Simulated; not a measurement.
# TiCo3: convergence and cost, part 2 of 2

Aim, for TiCo3: test the k-point mesh shifted by half a step.

DFT PBEsol, scalar-relativistic, plane waves, PAW.

**5. K-point mesh shifted by half a step: 10×10×10**

input.yaml

```yaml
crystal:
  lattice:
    - [3.614, 0.0, 0.0]
    - [0.0, 3.614, 0.0]
    - [0.0, 0.0, 3.614]
  atoms:
    - { symbol: Ti, position: [0.0, 0.0, 0.0], spin: -0.42 }
    - { symbol: Co, position: [0.0, 0.5, 0.5], spin: 1.21 }
    - { symbol: Co, position: [0.5, 0.0, 0.5], spin: 1.21 }
    - { symbol: Co, position: [0.5, 0.5, 0.0], spin: 1.21 }
basis:
  ecutwfc: 420
kpoints:
  mp_grid: { grid: [10, 10, 10], shift: [0.5, 0.5, 0.5] }
hamiltonian:
  xc: pbesol
scf:
  occupations: { method: gaussian, width: 0.1 }
output:
  forces: true
  stress: true
  eigenvalues: true
  populations: true
magnetization:
  spin_polarized: true
```

Run with:

```sh
$ dft run input.yaml --threads 1 --pin off --max-ram 2560MiB --backend cpu --events-out ev --progress --plain --runs-dir out
```

Standard output:

```text
Warning: RAYON_NUM_THREADS=1 ignored (pool sized by the plan → 1); use --threads N
Engine: dft, x86_64-unknown-linux-gnu
Pseudopotentials: kind: paw
Pseudopotential: Ti, paw, valence charge 12, recommended cutoff 420 eV (normal), Ti.paw
Pseudopotential: Co, paw, valence charge 17, recommended cutoff 420 eV (normal), Co.paw
Functional definition: PBEsol
  exchange = pbesol_x
  correlation = pbesol_c
Crystal: 4 atoms, lattice volume = 47.202 Å³
Basis set: ecut = 420 eV, 925 PW (Γ), exchange–correlation on 50×50×50 points (8 copies of the dense FFT grid, shifted against one another)
Bands: 41, of which v1, the nominal top of the filled ones, is band 32 counted from 1 (31 counted from 0)
Symmetry: 48 space group operations
Space group: Pm-3m (ITA 221), of the structure as read, at distance tolerance 3.6e-5 Å
Magnetic group: BNS 221.92 (UNI 1594), of the structure as read, at distance tolerance 3.6e-5 Å
k-points: 35 of 1000
Non-local potential: Ti, projectors of the file, l = 0: 3, l = 1: 2, l = 2: 3, l = 3: 1
Non-local potential: Co, projectors of the file, l = 0: 3, l = 1: 2, l = 2: 3, l = 3: 1
PAW form: soft (Blöchl's): semilocal exchange-correlation on the pseudo side does not see the compensation charge
PAW frozen core: Ti, regenerated for the run's functional, and the local potential with it (the file was generated under x = pbe(κ = 0.804, μ = 0.2195149727645171), c = pbe(β = 0.06672455060314922))
PAW frozen core: Co, regenerated for the run's functional, and the local potential with it (the file was generated under x = pbe(κ = 0.804, μ = 0.2195149727645171), c = pbe(β = 0.06672455060314922))
PAW one-centre angular grid: Ti, 590 points (default); XC on 64 Gauss nodes
PAW one-centre angular grid: Co, 590 points (default); XC on 64 Gauss nodes
Initial density: superposition of atomic densities (chi_scale 0.1, normalization cell)
Starting moments: Σ|m| = 4.05 μB on 4 of 4 sites
Initial wavefunctions: pseudopotential atomic-orbital guess
Functional: x = pbesol(κ = 0.804, μ = 0.12345679012345678), c = pbesol(β = 0.046)
SCF iter   1: F=—  HF=-17753.881733 eV  |F-HF|=—  |Δ(HF+E_count)|=         —  Δρ=1.20e-1 (↑1.20e-1 ↓4.20e-2)  dr2=5.30e0  dr2_m=1.38e0  M=1.647 μB ∫|m|=2.208 μB  β_m=0.30  ethr=3.10e-3  ⟨swp⟩=4.8  Hψ=8730  notcnv=0
Mixer restart at iter 1: flushing history
preconditioner: auto → Kerker (q_TF=auto, 2.863 Å⁻¹)  [metal: Δε(μ)=0.008 eV  Ē_g=10.532 eV  σ=0.100 eV  W_gap=0.05  n_scr=18 (ndim 8)  ℏωp=32.9 eV  f_vac=0.000  D(μ)=6.31/eV (n_scr^D=92)]
spin=Collinear: Kerker preconditioning applied to the charge; magnetization (m = ρ↑ − ρ↓) channel mixes plain (no charge-response kernel on spin).
SCF iter   2: F=—  HF=-17751.707068 eV  |F-HF|=—  |Δ(HF+E_count)|=    2.17e0  Δρ=3.38e-2 (↑2.09e-2 ↓3.38e-2)  dr2=8.23e-1  dr2_m=1.57e-1  M=2.741 μB ∫|m|=3.609 μB  β_m=0.30  ethr=3.10e-3  ⟨swp⟩=2.0  Hψ=4890  notcnv=0  defer=97
SCF iter   3: F=—  HF=-17752.349285 eV  |F-HF|=—  |Δ(HF+E_count)|=   6.42e-1  Δρ=2.49e-2 (↑2.49e-2 ↓2.27e-2)  dr2=4.89e-1  dr2_m=1.51e-1  M=2.809 μB ∫|m|=3.758 μB  β_m=0.65  ethr=1.31e-3  ⟨swp⟩=2.1  Hψ=3481  notcnv=0  defer=97
SCF iter   4: F=—  HF=-17753.811504 eV  |F-HF|=—  |Δ(HF+E_count)|=    1.46e0  Δρ=1.80e-2 (↑1.80e-2 ↓5.32e-3)  dr2=2.22e-1  dr2_m=2.42e-2  M=2.742 μB ∫|m|=3.850 μB  β_m=0.83  ethr=7.76e-4  ⟨swp⟩=3.0  Hψ=5042  notcnv=0  defer=97
SCF iter   5: F=—  HF=-17753.934569 eV  |F-HF|=—  |Δ(HF+E_count)|=   1.23e-1  Δρ=8.16e-3 (↑4.24e-3 ↓8.16e-3)  dr2=5.29e-3  dr2_m=1.51e-2  M=2.667 μB ∫|m|=3.854 μB  β_m=0.87  ethr=3.52e-4  ⟨swp⟩=2.1  Hψ=4761  notcnv=0  defer=110
SCF iter   6: F=—  HF=-17753.940688 eV  |F-HF|=—  |Δ(HF+E_count)|=   6.12e-3  Δρ=5.88e-3 (↑5.88e-3 ↓2.55e-3)  dr2=4.94e-3  dr2_m=7.21e-3  M=2.677 μB ∫|m|=3.892 μB  β_m=0.93  ethr=8.39e-6  ⟨swp⟩=2.3  Hψ=5556  notcnv=0  defer=112
SCF iter   7: F=—  HF=-17753.940147 eV  |F-HF|=—  |Δ(HF+E_count)|=   5.41e-4  Δρ=3.38e-3 (↑2.40e-3 ↓3.38e-3)  dr2=5.34e-4  dr2_m=3.52e-3  M=2.680 μB ∫|m|=3.912 μB  β_m=0.77  ethr=7.85e-6  ⟨swp⟩=2.4  Hψ=4549  notcnv=0  defer=112
SCF iter   8: F=—  HF=-17753.939894 eV  |F-HF|=—  |Δ(HF+E_count)|=   2.52e-4  Δρ=2.50e-3 (↑2.50e-3 ↓1.30e-3)  dr2=4.70e-4  dr2_m=1.53e-3  M=2.683 μB ∫|m|=3.924 μB  β_m=0.89  ethr=8.48e-7  ⟨swp⟩=2.5  Hψ=5180  notcnv=0  defer=112
SCF iter   9: F=—  HF=-17753.939928 eV  |F-HF|=—  |Δ(HF+E_count)|=   3.35e-5  Δρ=7.66e-4 (↑7.66e-4 ↓6.48e-4)  dr2=3.00e-5  dr2_m=2.12e-4  M=2.682 μB ∫|m|=3.931 μB  β_m=0.94  ethr=7.46e-7  ⟨swp⟩=2.0  Hψ=3811  notcnv=0  defer=112
SCF iter  10: F=—  HF=-17753.939905 eV  |F-HF|=—  |Δ(HF+E_count)|=   2.32e-5  Δρ=3.36e-4 (↑3.36e-4 ↓2.18e-4)  dr2=8.75e-5  dr2_m=1.90e-6  M=2.682 μB ∫|m|=3.937 μB  β_m=0.97  ethr=4.77e-8  ⟨swp⟩=2.1  Hψ=5122  notcnv=0  defer=112
SCF iter  11: F=—  HF=-17753.939925 eV  |F-HF|=—  |Δ(HF+E_count)|=   2.07e-5  Δρ=6.83e-5 (↑6.83e-5 ↓4.38e-5)  dr2=4.37e-6  dr2_m=8.32e-8  M=2.683 μB ∫|m|=3.937 μB  β_m=0.99  ethr=4.77e-8  ⟨swp⟩=2.0  Hψ=3951  notcnv=0  defer=112
SCF iter  12: F=—  HF=-17753.939926 eV  |F-HF|=—  |Δ(HF+E_count)|=   3.39e-7  Δρ=4.14e-6 (↑3.61e-6 ↓4.14e-6)  dr2=8.86e-9  dr2_m=4.01e-9  M=2.683 μB ∫|m|=3.937 μB  β_m=0.99  ethr=6.93e-9  ⟨swp⟩=2.0  Hψ=3775  notcnv=0  defer=112
SCF iter  13: F=-17753.939926 eV  HF=-17753.939926 eV  |F-HF|=6.14e-8  |Δ(HF+E_count)|=   9.74e-9  Δρ=7.01e-6 (↑4.66e-6 ↓7.01e-6)  dr2=6.70e-8  dr2_m=6.92e-10  M=2.683 μB ∫|m|=3.937 μB  ethr=1.41e-11  ⟨swp⟩=7.3  Hψ=10021  notcnv=0
SCF 1 converged in 13 iterations: F = -17753.939926 eV  dr2 = 6.70e-8
SCF converged after 13 iterations
Magnetization: 2.6830 μB (32.8415 up, 30.1585 down)
Absolute magnetization: 3.9376 μB (∫|ρ↑−ρ↓|, with the PAW one-centre terms)
Spin contamination: 0.1625 ħ² per cell (⟨S²⟩ above its minimum at these occupations)
Per-site moments (μB) at R_I (Å): [(-0.3781045272024364, 1.0541371117233753), (1.0979521483378325, 1.0541371117233753), (1.0979521483378332, 1.0541371117233753), (1.0979521483378307, 1.0541371117233753)]
Free energy (F): -17753.939926 eV
Harris-Foulkes:  -17753.939926 eV  (|F-HF|=6.14e-8)
Internal energy: -17753.914742 eV  (E = F + TS)
E sigma→0 (E₀):  -17753.927334 eV
Entropy (-TS):   -0.025183 eV (-6.296 meV/atom)
Fermi energy:    17.512392 eV
--- Per-component energies (eV) ---
  E_band       = -880.701515
  E_kinetic    = 1639.712455
  E_local      = -9633.177423  (includes V_loc(G=0)·N_el)
  E_nonlocal   = 1373.436556
  E_hartree    = 4054.781250
  E_xc         = -571.743504
  E_vxc        = -737.428125  (∫ρ·V_xc dr)
  E_paw        = -5470.215505  (= ΣΔE_a)
  E_vpaw       = -1632.787984  (= ΣTr[D̂ρ^β])
  E_aug_tail   = 0.000310  (compensation charges beyond the density's cutoff)
  E_ewald      = -9147.413523
  E_core_change = 0.704642  (= ΣΔE_core)
  E_smearing   = -0.025183  (= −TS)
  E_closure    = -0.000000  (closes the sum)
  Σ components = -17753.939926   (vs F -17753.939926, Δ=0.00e0)
--- Forces (eV/Å), atoms counted from 1 ---
  atom   1  Ti    -0.00000000     0.00000000    -0.00000000
  atom   2  Co     0.00000000    -0.00000000     0.00000000
  atom   3  Co     0.00000000    -0.00000000    -0.00000000
  atom   4  Co     0.00000000    -0.00000000     0.00000000
  max |Σ_I F_I| component: 3.39e-28 eV/Å
--- Stress (GPa, compression-positive) ---
      -10.252934       0.000000       0.000000
        0.000000     -10.252934       0.000000
        0.000000       0.000000     -10.252934
  P = ⅓ Tr σ = -10.2529 GPa (-102.529 kbar)
--- Band table (eV; the first three rows and the last of 70) ---
  k-point 0 ↑: bands = ["-77.6048", "-77.5667", "-77.5667", "-41.1218", "-41.1170", "-41.1170", "-40.9276", "-40.9276", "-40.9248", "-40.9154", "-40.9117", "-40.9117", "-38.6044", "-14.9759", "-14.9750", "-14.9750", "9.5353", "13.0431", "13.0431", "13.2525", "13.7889", "13.7903", "13.7903", "15.7763", "15.8297", "15.8297", "16.6258", "16.6258", "17.1179", "17.3170", "17.3170", "17.4263", "19.5169", "19.5169", "19.8192", "20.3452", "20.3452", "21.0935", "21.0935", "21.4022", "28.5344"]
  k-point 1 ↑: bands = ["-77.6031", "-77.5684", "-77.5667", "-41.1218", "-41.1138", "-41.1083", "-40.9315", "-40.9303", "-40.9233", "-40.9221", "-40.9130", "-40.9128", "-38.6021", "-14.9862", "-14.9759", "-14.9753", "9.7940", "13.1275", "13.1994", "13.3552", "13.8711", "13.8911", "13.8921", "15.6871", "15.8867", "15.8871", "16.5313", "16.6386", "16.9531", "16.9643", "17.0620", "17.4105", "18.7465", "19.4422", "19.4814", "19.7699", "20.4706", "20.7899", "22.0029", "22.0829", "28.4572"]
  k-point 2 ↑: bands = ["-77.6000", "-77.5714", "-77.5667", "-41.1184", "-41.1083", "-41.0965", "-40.9410", "-40.9368", "-40.9266", "-40.9223", "-40.9164", "-40.9145", "-38.5984", "-15.0035", "-14.9765", "-14.9760", "10.2938", "13.2012", "13.4850", "13.5607", "14.0244", "14.0924", "14.0941", "15.5165", "15.9640", "15.9660", "16.3543", "16.4563", "16.4741", "16.6518", "16.8711", "17.4043", "17.6197", "19.1664", "19.2340", "19.3579", "20.3014", "20.6651", "23.0706", "23.0730", "28.2115"]
  k-point 34 ↓: bands = ["-76.2696", "-76.2686", "-76.2686", "-39.8242", "-39.7999", "-39.7978", "-39.7978", "-39.6499", "-39.6499", "-39.6493", "-39.6072", "-39.6072", "-38.9555", "-15.3750", "-15.3740", "-15.3740", "13.3371", "13.4228", "13.4228", "14.1910", "16.3629", "16.3629", "16.4339", "16.5814", "16.6984", "16.6984", "16.8049", "16.8049", "17.0901", "17.6095", "17.6095", "17.8172", "18.4873", "18.7702", "18.7702", "19.7642", "19.7642", "20.0430", "20.5271", "20.5271", "25.5390"]
--- Löwdin populations: 4 sites ---
  site symbol       q [e]    m [muB]
     0     Ti     11.8815    -0.5085
     1     Co     16.7844     1.1053
     2     Co     16.7844     1.1053
     3     Co     16.7844     1.1053
  spilling = 0.012148 (of n_electrons = 63.000000)
```

Wall time 8.2 s (1 thread of Intel Xeon 6975P-C (Granite Rapids), shared host); peak memory 0.5 GiB.

Read-out: -4438.4818 eV/atom at zero smearing, pressure -10.25 GPa and no gap on the mesh. Site moments in spheres: Ti -0.38, Co +1.10 (×3) μB; cell moment 2.68 μB.

**6. What the k-point mesh shifted by half a step changes**

Energies are per atom, extrapolated to zero smearing, and count from the base run (12×12×12 mesh through Γ, Gaussian smearing of 0.1 eV). Pressure is positive in compression.

```csv
shifted mesh,ΔE (meV/atom),pressure (GPa),cell moment (μB),irreducible points,SCF cycles,CPU time
6×6×6,3.27,-10.39,2.63,10,14,3.2 s
8×8×8,-3.22,-10.25,2.71,20,14,5.4 s
10×10×10,0.84,-10.25,2.68,35,13,8.1 s
```

CPU times come from a shared host, so they are rough.

**7. Results**

What follows sums up all 2 parts.

| quantity | value |
| --- | --- |
| largest energy shift, k-point mesh shifted by half a step | 3.27 meV/atom at 6×6×6 |

The densest shifted mesh lands 0.84 meV/atom from the base run. The listed cell is far from this method's equilibrium (-10.3 GPa, forces up to 0.00 eV/Å), so its values are not those of the relaxed crystal.
